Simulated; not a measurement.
## Nudged elastic band run: Mg8SiO8

Input file:

```yaml
crystal:
  lattice:
    - [0.0, 4.322, 4.322]
    - [4.322, 0.0, 4.322]
    - [4.322, 4.322, 0.0]
  atoms:
    - { symbol: Mg, position: [-0.03864992, 0.01418082, 0.02786597] }
    - { symbol: O, position: [0.24274663, 0.26502774, 0.24961683] }
    - { symbol: Mg, position: [0.15561775, -0.06254116, 0.43846991] }
    - { symbol: O, position: [0.18428792, 0.28562727, 0.78525619] }
    - { symbol: Mg, position: [-0.00442402, 0.50895198, 0.0094548] }
    - { symbol: O, position: [0.30199502, 0.72848602, 0.22921336] }
    - { symbol: Mg, position: [-0.03876106, 0.52781759, 0.51465354] }
    - { symbol: O, position: [0.24263233, 0.74950509, 0.76580478] }
    - { symbol: Mg, position: [0.52423893, -0.00017827, -0.01377773] }
    - { symbol: O, position: [0.74340083, 0.29898677, 0.21439009] }
    - { symbol: Mg, position: [0.33121894, 0.07630256, 0.5762332] }
    - { symbol: O, position: [0.73218701, 0.2692506, 0.76938417] }
    - { symbol: Mg, position: [0.49024441, 0.50496411, 0.0053117] }
    - { symbol: O, position: [0.75290395, 0.74486416, 0.24563896] }
    - { symbol: Mg, position: [0.52437109, 0.48540867, 0.50017982] }
    - { symbol: O, position: [0.74304282, 0.71446658, 0.79981156] }
    - { symbol: Si, position: [0.74348488, 0.00680119, 0.50726206] }
basis:
  ecutwfc: 420.0
kpoints:
  mp_grid: { grid: [2, 2, 2] }
hamiltonian:
  xc: lda
  pseudopotentials: { kind: paw, paw: { folder: soft_1 } }
scf:
  occupations: { method: gaussian, width: 0.02 }
  lower_state_search: "off"
neb:
  images: 3
  f_tol: 0.05
  initial_path: idpp
  max_iterations: 80
  final_atoms:
    - { symbol: Mg, position: [0.0626596, 0.03081539, -0.15545148] }
    - { symbol: O, position: [0.25508124, 0.242795, 0.24671757] }
    - { symbol: Mg, position: [-0.0002385, 0.01012586, 0.47599781] }
    - { symbol: O, position: [0.25108724, 0.25713541, 0.75694602] }
    - { symbol: Mg, position: [-0.01431159, 0.50267668, 0.03931669] }
    - { symbol: O, position: [0.28520704, 0.75727319, 0.25701711] }
    - { symbol: Mg, position: [-0.07617354, 0.48348997, 0.66957203] }
    - { symbol: O, position: [0.27297494, 0.75896797, 0.69849002] }
    - { symbol: Mg, position: [0.49102753, 0.01378053, 0.00431973] }
    - { symbol: O, position: [0.7304128, 0.27164924, 0.26718955] }
    - { symbol: Mg, position: [0.51336921, 0.0118566, 0.47467162] }
    - { symbol: O, position: [0.73545505, 0.25716589, 0.75696475] }
    - { symbol: Mg, position: [0.47159338, 0.50439193, 0.03796256] }
    - { symbol: O, position: [0.70023717, 0.75724734, 0.25703826] }
    - { symbol: Mg, position: [0.49492045, 0.50064849, 0.50964272] }
    - { symbol: O, position: [0.71624152, 0.75533655, 0.81562904] }
    - { symbol: Si, position: [0.99185426, -0.24280629, 0.25707362] }
  order_check: true
```

Launched with:

```bash
$ dft run input.yaml --threads 1 --pin off --max-ram 3072MiB --backend cpu --events-out ev --progress --plain --runs-dir out
```

Output, in part (warnings, iteration lines):

```
NEB end point (image 0): max|allowed force component| = 1.589e-2 eV/Å (the criterion of neb.relax_end_points is 1.000e-2)
NEB end point (image 4): max|allowed force component| = 2.504e-2 eV/Å (the criterion of neb.relax_end_points is 1.000e-2)
NEB iter   1: max|band force component| = 2.949e0 eV/Å  barrier→ = 3.4928 eV  barrier← = 3.4925 eV  Δτ_max = 0.1038 Å  (43 SCF iters)
NEB iter   2: max|band force component| = 2.676e0 eV/Å  barrier→ = 2.7066 eV  barrier← = 2.7063 eV  Δτ_max = 0.2000 Å  (25 SCF iters)
NEB iter   3: max|band force component| = 2.135e0 eV/Å  barrier→ = 1.7010 eV  barrier← = 1.7007 eV  Δτ_max = 0.2000 Å  (24 SCF iters)
NEB iter   4: max|band force component| = 9.099e-1 eV/Å  barrier→ = 1.3002 eV  barrier← = 1.2999 eV  Δτ_max = 0.1959 Å  (22 SCF iters)
NEB iter   5: max|band force component| = 1.452e0 eV/Å  barrier→ = 1.1233 eV  barrier← = 1.1230 eV  Δτ_max = 0.0992 Å  (21 SCF iters)
NEB iter   6: max|band force component| = 1.016e0 eV/Å  barrier→ = 1.0138 eV  barrier← = 1.0135 eV  Δτ_max = 0.0641 Å  (21 SCF iters)
NEB iter   7: max|band force component| = 3.512e-1 eV/Å  barrier→ = 0.9593 eV  barrier← = 0.9590 eV  CI = image 2  Δτ_max = 0.0999 Å  (18 SCF iters)
NEB iter   8: max|band force component| = 5.248e-1 eV/Å  barrier→ = 1.0132 eV  barrier← = 1.0129 eV  CI = image 2  Δτ_max = 0.1000 Å  (21 SCF iters)
[... lines left out ...]
NEB iter  80: max|band force component| = 5.065e-2 eV/Å  barrier→ = 0.5180 eV  barrier← = 0.5177 eV  CI = image 2  Δτ_max = 0.0110 Å  (20 SCF iters)
Error: NEB band did not converge after 80 iterations: max|band force component| = 5.06e-2 eV/Å (threshold 5.0e-2); raise `neb.max_iterations` in a new run, which can start from the last band evaluated (`neb.initial_path`, with `crystal.atoms` and `neb.final_atoms` set to its first and last images), …
```

The run ended unconverged. The band didn't meet its force threshold, so its energies are provisional: the largest band force was still 0.05 eV/Å, and over the last iterations the top stayed at 0.52 eV. Neighbouring images lie up to 2.2 Å apart, so the band is torn or far too coarse. Limits of this set-up: coarse k mesh, PAW files made for another functional.

Final band (atoms are numbered from 1 in the order of the input):

```csv
image,path coordinate (Å),energy (eV),Mg1–O10 (Å),Mg1–O14 (Å),O2–Mg7 (Å)
0,0.00,0.00,2.06,2.08,2.28
1,2.20,0.02,2.85,2.85,2.17
2,4.40,0.52,3.23,3.20,2.60
3,5.65,0.20,3.16,3.09,2.44
4,6.90,0.00,2.92,2.82,2.92
```

Time of the run: 18 min on 1 thread of Arm Neoverse V1, with other jobs on the host, peak memory 0.57 GiB.
